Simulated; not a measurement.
# C2H4BN: a spread of methods and bases

How do the results and run time of C2H4BN respond when the settings are drawn wide?

Program: an electronic-structure code, Gaussian basis. Level of theory: the settings change from run to run. These are calculated values, not measurements.

1 further run of the same task is left out (it didn't finish).

## (1) The relaxed structure

An earlier PBE0-D4 in a triple-zeta def2 set relaxation fixed the geometry.

8 atoms, charge 0, spin multiplicity 1.

Atoms are counted from 1 here; the program's logs count them from 0.

Bond lengths: B1–C2 1.523 Å, B1–C4 1.749 Å, B1–H5 1.193 Å, B1–H6 1.193 Å, C2–N3 1.213 Å, C2–C4 1.602 Å, N3–C4 1.606 Å, C4–H7 1.081 Å, C4–H8 1.081 Å. Angles: C2–B1–C4 58.2°, C2–B1–H5 116.1°, C2–B1–H6 116.1°, C4–B1–H5 113.8°, C4–B1–H6 113.8°, H5–B1–H6 122.2°, B1–C2–N3 136.0°, B1–C2–C4 68.0°, N3–C2–C4 68.0°, C2–N3–C4 67.6°, B1–C4–C2 53.8°, B1–C4–N3 98.3°, B1–C4–H7 110.7°, B1–C4–H8 110.7°, C2–C4–N3 44.4°, C2–C4–H7 120.0°, C2–C4–H8 120.0°, N3–C4–H7 107.8° and more.

## (2) PBE-QIDH/6-31G

Set apart from the defaults: atoms shaken by 0.08 Å, high accuracy.

The input, in.yaml:

```yaml
crystal:
  periodic: [false, false, false]
  atoms:
    - {symbol: B, position_ang: [-0.811313, 0.553748, -0.367807]}
    - {symbol: C, position_ang: [-0.735983, -0.489421, 0.488348]}
    - {symbol: N, position_ang: [0.135792, -1.494584, 0.992833]}
    - {symbol: C, position_ang: [0.754549, -0.190554, 0.132853]}
    - {symbol: H, position_ang: [-1.081469, 0.300981, -1.437880]}
    - {symbol: H, position_ang: [-0.992053, 1.626584, 0.134754]}
    - {symbol: H, position_ang: [1.295315, 0.389186, 0.699197]}
    - {symbol: H, position_ang: [1.093254, -0.635057, -0.747896]}
basis:
  gaussian: {orbitals: 6-31G}
hamiltonian: {xc: {name: PBE-QIDH}}
accuracy: high
```

Command:

```bash
$ dft run in.yaml --threads 2 --pin off --events-out ev --progress --plain --max-ram 4352MiB
```

Log:

```text
Functional definition: PBE-QIDH
  name "PBE-QIDH"
  cite "Brémond, Sancho-García, Pérez-Jiménez & Adamo, J. Chem. Phys. 141, 031101 (2014) doi:10.1063/1.4890314"
  cite "Perdew, Burke & Ernzerhof, Phys. Rev. Lett. 77, 3865 (1996) doi:10.1103/PhysRevLett.77.3865"
  parameter a = 3^(-1/3)
  parameter c = 1/3
  exchange = (1 - a)*pbe_x + a*exact_x
  correlation = (1 - c)*pbe_c + c*(mp2_os + mp2_ss)
1207 factors; integrals over basis functions are off by at most 3.2e-9 eV
mean field evaluation 1: about -4284.9386 eV, gradient 1.7e1 eV
mean field evaluation 2: about -4284.9382 eV, gradient 1.7e1 eV
mean field evaluation 4: about -4285.6903 eV, gradient 6.3e0 eV
mean field evaluation 8: about -4285.7848 eV, gradient 7.1e-2 eV
mean field evaluation 16: about -4285.7848 eV, gradient 1.3e-5 eV
mean field -4285.78481358 eV, -157.4996868899 hartree, gradient 5.4e-8 eV, S^2 0.000000; 0 other end points of the search recorded, 0 dependent functions left out; unrestricted orbitals would lower it
4 core orbitals not correlated: weight in the atoms' cores, before any rotation towards them, 1.000 or more for the frozen orbitals, at most 0.000 for the correlated occupied ones
reference -4285.78481424 eV, -157.4996869141 hartree; 10, 10 occupied and 30, 30 virtual orbitals, 1207 factors
second order -12.53789483 eV of doubles, -0.00000000 eV of singles
Total energy: -4289.96411252 eV, -157.6532732930 hartree
```

It took 1.9 s on 2 threads of Arm Neoverse V2, shared host.

## (3) MP2/6-31G*

This run has correlated electrons set to outside_noble_gas, high accuracy.

The input, in.yaml:

```yaml
crystal:
  periodic: [false, false, false]
  atoms:
    - {symbol: B, position_ang: [-0.741354, 0.553566, -0.339332]}
    - {symbol: C, position_ang: [-0.694064, -0.676222, 0.557028]}
    - {symbol: N, position_ang: [0.172349, -1.401292, 0.997966]}
    - {symbol: C, position_ang: [0.766932, -0.228026, 0.076068]}
    - {symbol: H, position_ang: [-1.084119, 0.368099, -1.466914]}
    - {symbol: H, position_ang: [-0.908936, 1.598377, 0.211670]}
    - {symbol: H, position_ang: [1.368951, 0.413995, 0.704127]}
    - {symbol: H, position_ang: [1.212339, -0.685699, -0.796413]}
basis:
  gaussian: {orbitals: "6-31G*"}
hamiltonian: {xc: {name: HF}}
correlation: {method: mp2, electrons: outside_noble_gas}
accuracy: high
```

Same command.

Log:

```text
Functional definition: HF
  name "HF"
  cite "Fock, Z. Phys. 61, 126 (1930) doi:10.1007/BF01340294"
  parent pbe
  exchange = exact_x
  correlation = 0
1623 factors; integrals over basis functions are off by at most 3.0e-9 eV
mean field evaluation 1: about -4273.2346 eV, gradient 2.3e1 eV
mean field evaluation 2: about -4273.2379 eV, gradient 2.3e1 eV
mean field evaluation 4: about -4274.8434 eV, gradient 4.6e0 eV
mean field evaluation 8: about -4274.9006 eV, gradient 2.8e-4 eV
mean field -4274.90058351 eV, -157.0996988124 hartree, gradient 1.8e-8 eV, S^2 0.000000; 0 other end points of the search recorded, 0 dependent functions left out
4 core orbitals not correlated: weight in the atoms' cores, before any rotation towards them, 1.000 or more for the frozen orbitals, at most 0.000 for the correlated occupied ones
reference -4274.90058351 eV, -157.0996988124 hartree; 10, 10 occupied and 54, 54 virtual orbitals, 1623 factors
second order -13.66218110 eV of doubles, -0.00000000 eV of singles
Total energy: -4288.56276461 eV, -157.6017747072 hartree
```

Wall time 0.8 s (2 threads of Arm Neoverse V2, shared host).

## (4) BHLYP/def2-mTZVP

This run has charge -1, multiplicity 2, finite nuclei, D3(BJ) dispersion.

Changes to in.yaml since step 3:

```diff
@@ -12,5 +12,5 @@
 basis:
-  gaussian: {orbitals: "6-31G*"}
-hamiltonian: {xc: {name: HF}}
-correlation: {method: mp2, electrons: outside_noble_gas}
-accuracy: high
+  gaussian: {orbitals: def2-mTZVP, nuclear_model: gaussian}
+total_charge: -1
+magnetization: {spin_polarized: true, initial_magnetization: 1}
+hamiltonian: {xc: {name: BHLYP}, dispersion: d3bj}
```

The command is unchanged.

Log:

```text
Functional definition: BHLYP
  name "BHLYP"
  cite "Becke, J. Chem. Phys. 98, 1372 (1993) doi:10.1063/1.464304"
  cite "Becke, Phys. Rev. A 38, 3098 (1988) doi:10.1103/PhysRevA.38.3098"
  cite "Lee, Yang & Parr, Phys. Rev. B 37, 785 (1988) doi:10.1103/PhysRevB.37.785"
  parameter a = 0.5
  exchange = (1 - a)*b88_x + a*exact_x
  correlation = lyp_c
988 factors; their error is unknown
mean field evaluation 1: about -4298.3530 eV, gradient 1.5e1 eV
mean field evaluation 2: about -4299.1325 eV, gradient 1.0e1 eV
mean field evaluation 4: about -4299.6684 eV, gradient 1.3e0 eV
mean field evaluation 8: about -4299.6797 eV, gradient 5.5e-2 eV
mean field evaluation 16: about -4299.6884 eV, gradient 6.4e-4 eV
mean field evaluation 32: about -4299.6884 eV, gradient 7.1e-6 eV
mean field -4299.68837883 eV, -158.0106334887 hartree, gradient 7.1e-6 eV, S^2 0.756995; 4 other end points of the search recorded, 0 dependent functions left out
reference -4299.68854514 eV, -158.0106396005 hartree; 15, 14 occupied and 73, 74 virtual orbitals, 988 factors
Total energy: -4299.87040336 eV, -158.0173227668 hartree
```

Run time: 5.5 s. Hardware: 2 threads of Arm Neoverse V2, shared host; peak memory 0.25 GiB.

⟨S²⟩ 0.757.

## (5) r2SCAN50/STO-3G

Set apart from the defaults: atoms shaken by 0.03 Å.

The input, in.yaml:

```yaml
crystal:
  periodic: [false, false, false]
  atoms:
    - {symbol: B, position_ang: [-0.721729, 0.553613, -0.275006]}
    - {symbol: C, position_ang: [-0.682782, -0.656154, 0.537791]}
    - {symbol: N, position_ang: [0.164091, -1.412405, 1.012359]}
    - {symbol: C, position_ang: [0.818627, -0.257692, 0.114769]}
    - {symbol: H, position_ang: [-1.048226, 0.357053, -1.469821]}
    - {symbol: H, position_ang: [-0.906335, 1.653769, 0.215380]}
    - {symbol: H, position_ang: [1.353998, 0.404348, 0.670560]}
    - {symbol: H, position_ang: [1.260474, -0.738710, -0.788792]}
basis:
  gaussian: {orbitals: STO-3G}
hamiltonian: {xc: {name: r2SCAN50}}
```

Launched as before.

Log (excerpt; [...] marks lines left out):

```text
Functional definition: r2SCAN50
  name "r2SCAN50"
  cite "Bursch, Neugebauer, Ehlert & Grimme, J. Chem. Phys. 156, 134105 (2022) doi:10.1063/5.0086040"
  cite "Furness, Kaplan, Ning, Perdew & Sun, J. Phys. Chem. Lett. 11, 8208 (2020) doi:10.1021/acs.jpclett.0c02405"
  cite "Furness, Kaplan, Ning, Perdew & Sun, J. Phys. Chem. Lett. 11, 9248 (2020) doi:10.1021/acs.jpclett.0c03077"
  parent r2scan
[...]
334 factors; integrals over basis functions are off by at most 7.6e-5 eV
[...]
mean field -4245.35857223 eV, -156.0140499220 hartree, gradient 7.0e-5 eV, S^2 0.000000; 0 other end points of the search recorded, 0 dependent functions left out
reference -4245.35857494 eV, -156.0140500216 hartree; 14, 14 occupied and 10, 10 virtual orbitals, 334 factors
Total energy: -4245.35857494 eV, -156.0140500216 hartree
```

Run time: 0.75 s. Hardware: 2 threads of Arm Neoverse V2, shared host.

## (6) PBEsol/cc-pVTZ-DK

Options: unrestricted orbitals, atoms shaken by 0.03 Å, density fitting with cc-pVTZ-jkfit, relativity set to scalar.

The input, in.yaml:

```yaml
crystal:
  periodic: [false, false, false]
  atoms:
    - {symbol: B, position_ang: [-0.745748, 0.553254, -0.366595]}
    - {symbol: C, position_ang: [-0.676477, -0.640822, 0.587000]}
    - {symbol: N, position_ang: [0.219385, -1.434502, 0.973689]}
    - {symbol: C, position_ang: [0.747388, -0.242669, 0.116419]}
    - {symbol: H, position_ang: [-1.030685, 0.409106, -1.428595]}
    - {symbol: H, position_ang: [-0.870499, 1.629360, 0.219623]}
    - {symbol: H, position_ang: [1.352244, 0.428620, 0.697732]}
    - {symbol: H, position_ang: [1.216763, -0.699862, -0.788219]}
basis:
  gaussian: {orbitals: cc-pVTZ-DK, fitting: {mean_field: cc-pVTZ-jkfit}}
magnetization: {spin_polarized: true, initial_magnetization: 0}
hamiltonian: {xc: {name: PBEsol}, pseudopotentials: {relativity: scalar}}
output: {forces: true}
```

Launched as before.

Log (excerpt; [...] marks lines left out):

```text
Functional definition: PBEsol
  name "PBEsol"
  cite "Perdew et al., Phys. Rev. Lett. 100, 136406 (2008) doi:10.1103/PhysRevLett.100.136406"
  cite "Perdew, Burke & Ernzerhof, Phys. Rev. Lett. 77, 3865 (1996) doi:10.1103/PhysRevLett.77.3865"
  parent pbesol
[...]
436 factors; integrals over basis functions are off by at most 7.0e-1 eV
[...]
mean field -4281.89144488 eV, -157.3566082291 hartree, gradient 6.8e-5 eV, S^2 0.000000; 0 other end points of the search recorded, 0 dependent functions left out
[...]
reference -4281.89147750 eV, -157.3566094280 hartree; 14, 14 occupied and 162, 162 virtual orbitals, 436 factors
Total energy: -4281.89147750 eV, -157.3566094280 hartree
Relativity: scalar
Atom 0 at    -0.745748     0.553254    -0.366595 Å, force     0.645908     0.678719     3.478887 eV/Å
Atom 1 at    -0.676477    -0.640822     0.587000 Å, force     0.114267    -1.263006     0.043587 eV/Å
Atom 2 at     0.219385    -1.434502     0.973689 Å, force    -1.447805     1.186042     0.005685 eV/Å
Atom 3 at     0.747388    -0.242669     0.116419 Å, force     1.372630    -0.546966    -1.557398 eV/Å
Atom 4 at    -1.030685     0.409106    -1.428595 Å, force    -0.711220    -0.475355    -2.458300 eV/Å
Atom 5 at    -0.870499     1.629360     0.219623 Å, force     0.029503    -0.444287    -0.348521 eV/Å
Atom 6 at     1.352244     0.428620     0.697732 Å, force     0.348837     0.386117     0.413544 eV/Å
Atom 7 at     1.216763    -0.699862    -0.788219 Å, force    -0.352118     0.478734     0.422516 eV/Å
Dipole moment:     0.221352     0.117184    -0.124055 e Å
```

It took 2.6 s on 2 threads of Arm Neoverse V2, shared host.

Largest force 3.603 eV/Å, dipole 1.34 D, ⟨S²⟩ 0.000.

## (7) PBE0/aug-pcseg-2

The input, in.yaml:

```yaml
crystal:
  periodic: [false, false, false]
  atoms:
    - {symbol: B, position_ang: [-0.741354, 0.553566, -0.339332]}
    - {symbol: C, position_ang: [-0.694064, -0.676222, 0.557028]}
    - {symbol: N, position_ang: [0.172349, -1.401292, 0.997966]}
    - {symbol: C, position_ang: [0.766932, -0.228026, 0.076068]}
    - {symbol: H, position_ang: [-1.084119, 0.368099, -1.466914]}
    - {symbol: H, position_ang: [-0.908936, 1.598377, 0.211670]}
    - {symbol: H, position_ang: [1.368951, 0.413995, 0.704127]}
    - {symbol: H, position_ang: [1.212339, -0.685699, -0.796413]}
basis:
  gaussian: {orbitals: aug-pcseg-2}
hamiltonian: {xc: {name: PBE0}}
output: {forces: true}
```

Launched as before.

Log (excerpt; [...] marks lines left out):

```text
Functional definition: PBE0
  name "PBE0"
  cite "Adamo & Barone, J. Chem. Phys. 110, 6158 (1999) doi:10.1063/1.478522"
  cite "Perdew, Burke & Ernzerhof, Phys. Rev. Lett. 77, 3865 (1996) doi:10.1103/PhysRevLett.77.3865"
  parent pbe
[...]
1028 factors; their error is unknown
[...]
mean field -4299.13266148 eV, -157.9902112527 hartree, gradient 2.2e-5 eV, S^2 0.000000; 0 other end points of the search recorded, 0 dependent functions left out
[...]
reference -4299.13269881 eV, -157.9902126246 hartree; 14, 14 occupied and 262, 262 virtual orbitals, 1028 factors
Total energy: -4299.13269881 eV, -157.9902126246 hartree
Atom 0 at    -0.741354     0.553566    -0.339332 Å, force    -0.014450     0.001848     0.000007 eV/Å
Atom 1 at    -0.694064    -0.676222     0.557028 Å, force    -0.000390     0.016171    -0.011812 eV/Å
Atom 2 at     0.172349    -1.401292     0.997966 Å, force     0.000231     0.002353    -0.001708 eV/Å
Atom 3 at     0.766932    -0.228026     0.076068 Å, force     0.035449     0.001951    -0.005113 eV/Å
Atom 4 at    -1.084119     0.368099    -1.466914 Å, force     0.008900     0.005677     0.026050 eV/Å
Atom 5 at    -0.908936     1.598377     0.211670 Å, force     0.004711    -0.023788    -0.014088 eV/Å
Atom 6 at     1.368951     0.413995     0.704127 Å, force    -0.019799    -0.020162    -0.021312 eV/Å
Atom 7 at     1.212339    -0.685699    -0.796413 Å, force    -0.014650     0.015950     0.027976 eV/Å
Dipole moment:     0.227987     0.098865    -0.096242 e Å
```

It took 6 s on 2 threads of Arm Neoverse V2, shared host; peak memory 0.69 GiB.

Largest force 0.036 eV/Å, dipole 1.28 D.

## (8) BHLYP/def2-SVP

Options: atoms shaken by 0.03 Å, density fitting with cc-pVTZ-jkfit, D4 dispersion.

The input, in.yaml:

```yaml
crystal:
  periodic: [false, false, false]
  atoms:
    - {symbol: B, position_ang: [-0.676376, 0.507809, -0.376417]}
    - {symbol: C, position_ang: [-0.694401, -0.717069, 0.557937]}
    - {symbol: N, position_ang: [0.179021, -1.403761, 0.991307]}
    - {symbol: C, position_ang: [0.778389, -0.277829, 0.086142]}
    - {symbol: H, position_ang: [-1.056701, 0.414701, -1.464035]}
    - {symbol: H, position_ang: [-0.873344, 1.631649, 0.240036]}
    - {symbol: H, position_ang: [1.400713, 0.436997, 0.703587]}
    - {symbol: H, position_ang: [1.163295, -0.699839, -0.782232]}
basis:
  gaussian: {orbitals: def2-SVP, fitting: {mean_field: cc-pVTZ-jkfit}}
hamiltonian: {xc: {name: BHLYP}, dispersion: d4}
```

The command is unchanged.

Log:

```text
Functional definition: BHLYP
  name "BHLYP"
  cite "Becke, J. Chem. Phys. 98, 1372 (1993) doi:10.1063/1.464304"
  cite "Becke, Phys. Rev. A 38, 3098 (1988) doi:10.1103/PhysRevA.38.3098"
  cite "Lee, Yang & Parr, Phys. Rev. B 37, 785 (1988) doi:10.1103/PhysRevB.37.785"
  parameter a = 0.5
  exchange = (1 - a)*b88_x + a*exact_x
  correlation = lyp_c
436 factors; integrals over basis functions are off by at most 1.4e-1 eV
mean field evaluation 1: about -4294.8967 eV, gradient 2.5e1 eV
mean field evaluation 2: about -4295.6248 eV, gradient 2.1e1 eV
mean field evaluation 4: about -4296.5450 eV, gradient 1.9e0 eV
mean field evaluation 8: about -4296.5538 eV, gradient 2.4e-2 eV
mean field -4296.55375357 eV, -157.8954381349 hartree, gradient 6.7e-5 eV, S^2 0.000000; 0 other end points of the search recorded, 0 dependent functions left out
reference -4296.55389989 eV, -157.8954435121 hartree; 14, 14 occupied and 62, 62 virtual orbitals, 436 factors
Total energy: -4296.69665655 eV, -157.9006897226 hartree
```

Run time: 0.6 s. Hardware: 2 threads of Arm Neoverse V2, shared host.

## (9) B3LYP5/6-31++G**

Set apart from the defaults: multiplicity 3, restricted open-shell orbitals.

The input, in.yaml:

```yaml
crystal:
  periodic: [false, false, false]
  atoms:
    - {symbol: B, position_ang: [-0.741354, 0.553566, -0.339332]}
    - {symbol: C, position_ang: [-0.694064, -0.676222, 0.557028]}
    - {symbol: N, position_ang: [0.172349, -1.401292, 0.997966]}
    - {symbol: C, position_ang: [0.766932, -0.228026, 0.076068]}
    - {symbol: H, position_ang: [-1.084119, 0.368099, -1.466914]}
    - {symbol: H, position_ang: [-0.908936, 1.598377, 0.211670]}
    - {symbol: H, position_ang: [1.368951, 0.413995, 0.704127]}
    - {symbol: H, position_ang: [1.212339, -0.685699, -0.796413]}
basis:
  gaussian: {orbitals: "6-31++G**"}
magnetization: {spin_polarized: false, initial_magnetization: 2}
hamiltonian: {xc: {name: B3LYP5}}
output: {forces: true}
```

The command is unchanged.

Log (excerpt; [...] marks lines left out):

```text
Functional definition: B3LYP5
  name "B3LYP5"
  cite "Stephens, Devlin, Chabalowski & Frisch, J. Phys. Chem. 98, 11623 (1994) doi:10.1021/j100096a001"
  cite "Becke, Phys. Rev. A 38, 3098 (1988) doi:10.1103/PhysRevA.38.3098"
  cite "Lee, Yang & Parr, Phys. Rev. B 37, 785 (1988) doi:10.1103/PhysRevB.37.785"
  cite "Vosko, Wilk & Nusair, Can. J. Phys. 58, 1200 (1980) doi:10.1139/p80-159"
[...]
907 factors; integrals over basis functions are off by at most 8.7e-4 eV
[...]
mean field -4294.75236371 eV, -157.8292382785 hartree, gradient 1.2e-5 eV, S^2 2.000000; 6 other end points of the search recorded, 0 dependent functions left out
[...]
reference -4294.75267254 eV, -157.8292496280 hartree; 15, 13 occupied and 85, 87 virtual orbitals, 907 factors
Total energy: -4294.75267254 eV, -157.8292496280 hartree
Atom 0 at    -0.741354     0.553566    -0.339332 Å, force    -0.301458    -0.977592     0.747688 eV/Å
Atom 1 at    -0.694064    -0.676222     0.557028 Å, force    -9.587110     8.900167    -5.521610 eV/Å
Atom 2 at     0.172349    -1.401292     0.997966 Å, force    10.455569    -8.239483     4.946925 eV/Å
Atom 3 at     0.766932    -0.228026     0.076068 Å, force    -0.923380    -0.129411     0.191285 eV/Å
Atom 4 at    -1.084119     0.368099    -1.466914 Å, force    -0.153566     0.339559    -0.477956 eV/Å
Atom 5 at    -0.908936     1.598377     0.211670 Å, force    -0.120544     0.571594    -0.161175 eV/Å
Atom 6 at     1.368951     0.413995     0.704127 Å, force     0.330591    -0.124691     0.284420 eV/Å
Atom 7 at     1.212339    -0.685699    -0.796413 Å, force     0.299897    -0.340144    -0.009576 eV/Å
Dipole moment:     0.367582     0.064987    -0.085989 e Å
```

Wall time 13 s (2 threads of Arm Neoverse V2, shared host); peak memory 0.27 GiB.

Largest force 14.201 eV/Å, dipole 1.84 D.

## (10) RPBE/6-31G

Set apart from the defaults: charge +1, multiplicity 2, atoms shaken by 0.15 Å, D4 dispersion, the search for lower states set to full.

The input, in.yaml:

```yaml
crystal:
  periodic: [false, false, false]
  atoms:
    - {symbol: B, position_ang: [-0.581007, 0.421176, -0.530423]}
    - {symbol: C, position_ang: [-0.804095, -0.507719, 0.416015]}
    - {symbol: N, position_ang: [0.191842, -1.540680, 1.059113]}
    - {symbol: C, position_ang: [0.664521, -0.182136, 0.020525]}
    - {symbol: H, position_ang: [-1.141829, 0.289186, -1.366116]}
    - {symbol: H, position_ang: [-0.992861, 1.535228, -0.001984]}
    - {symbol: H, position_ang: [1.461006, 0.317076, 0.935542]}
    - {symbol: H, position_ang: [1.548395, -0.511933, -0.803077]}
basis:
  gaussian: {orbitals: 6-31G}
total_charge: 1
magnetization: {spin_polarized: true, initial_magnetization: 1}
hamiltonian: {xc: {name: RPBE}, dispersion: d4}
scf: {lower_state_search: full}
```

Launched as before.

Log (excerpt; [...] marks lines left out):

```text
Functional definition: RPBE
  name "RPBE"
  cite "Hammer, Hansen & Nørskov, Phys. Rev. B 59, 7413 (1999) doi:10.1103/PhysRevB.59.7413"
  cite "Perdew, Burke & Ernzerhof, Phys. Rev. Lett. 77, 3865 (1996) doi:10.1103/PhysRevLett.77.3865"
[...]
640 factors; integrals over basis functions are off by at most 2.1e-4 eV
[...]
mean field -4286.68853548 eV, -157.5328980571 hartree, gradient 6.4e-5 eV, S^2 0.758039; 5 other end points of the search recorded, 0 dependent functions left out
reference -4286.68855524 eV, -157.5328987832 hartree; 14, 13 occupied and 30, 31 virtual orbitals, 640 factors
Total energy: -4287.13026771 eV, -157.5491314169 hartree
```

Wall time 2.1 s (2 threads of Arm Neoverse V2, shared host).

⟨S²⟩ 0.758.

## (11) All runs side by side

```
            level  charge  multiplicity  geometry  functions  energy (eV)    time
   PBE-QIDH/6-31G       0             1    shaken         44    -4289.964   1.9 s
       MP2/6-31G*       0             1   relaxed         68    -4288.563   0.8 s
 BHLYP/def2-mTZVP      -1             2   relaxed         88    -4299.870   5.5 s
  r2SCAN50/STO-3G       0             1    shaken         24    -4245.359  0.75 s
PBEsol/cc-pVTZ-DK       0             1    shaken        176    -4281.891   2.6 s
 PBE0/aug-pcseg-2       0             1   relaxed        276    -4299.133     6 s
   BHLYP/def2-SVP       0             1    shaken         76    -4296.697   0.6 s
 B3LYP5/6-31++G**       0             3   relaxed        100    -4294.753    13 s
       RPBE/6-31G       1             2    shaken         44    -4287.130   2.1 s
```

## (12) Outcome

```
                                         quantity                   value
                                             runs                       9
                                         quickest   BHLYP/def2-SVP, 0.6 s
                                          slowest  B3LYP5/6-31++G**, 13 s
spread of total energies, same state and geometry                 10.6 eV
```

In words: Run time spans a factor of 21, from BHLYP/def2-SVP to B3LYP5/6-31++G**. The jobs differ in tasks and options as well as level. At the PBE0-D4/def2-TZVP geometry and in the same state, runs without warnings or point charges leave forces up to 0.04 eV/Å (PBE0/aug-pcseg-2), against 3.6 eV/Å where the atoms were moved.
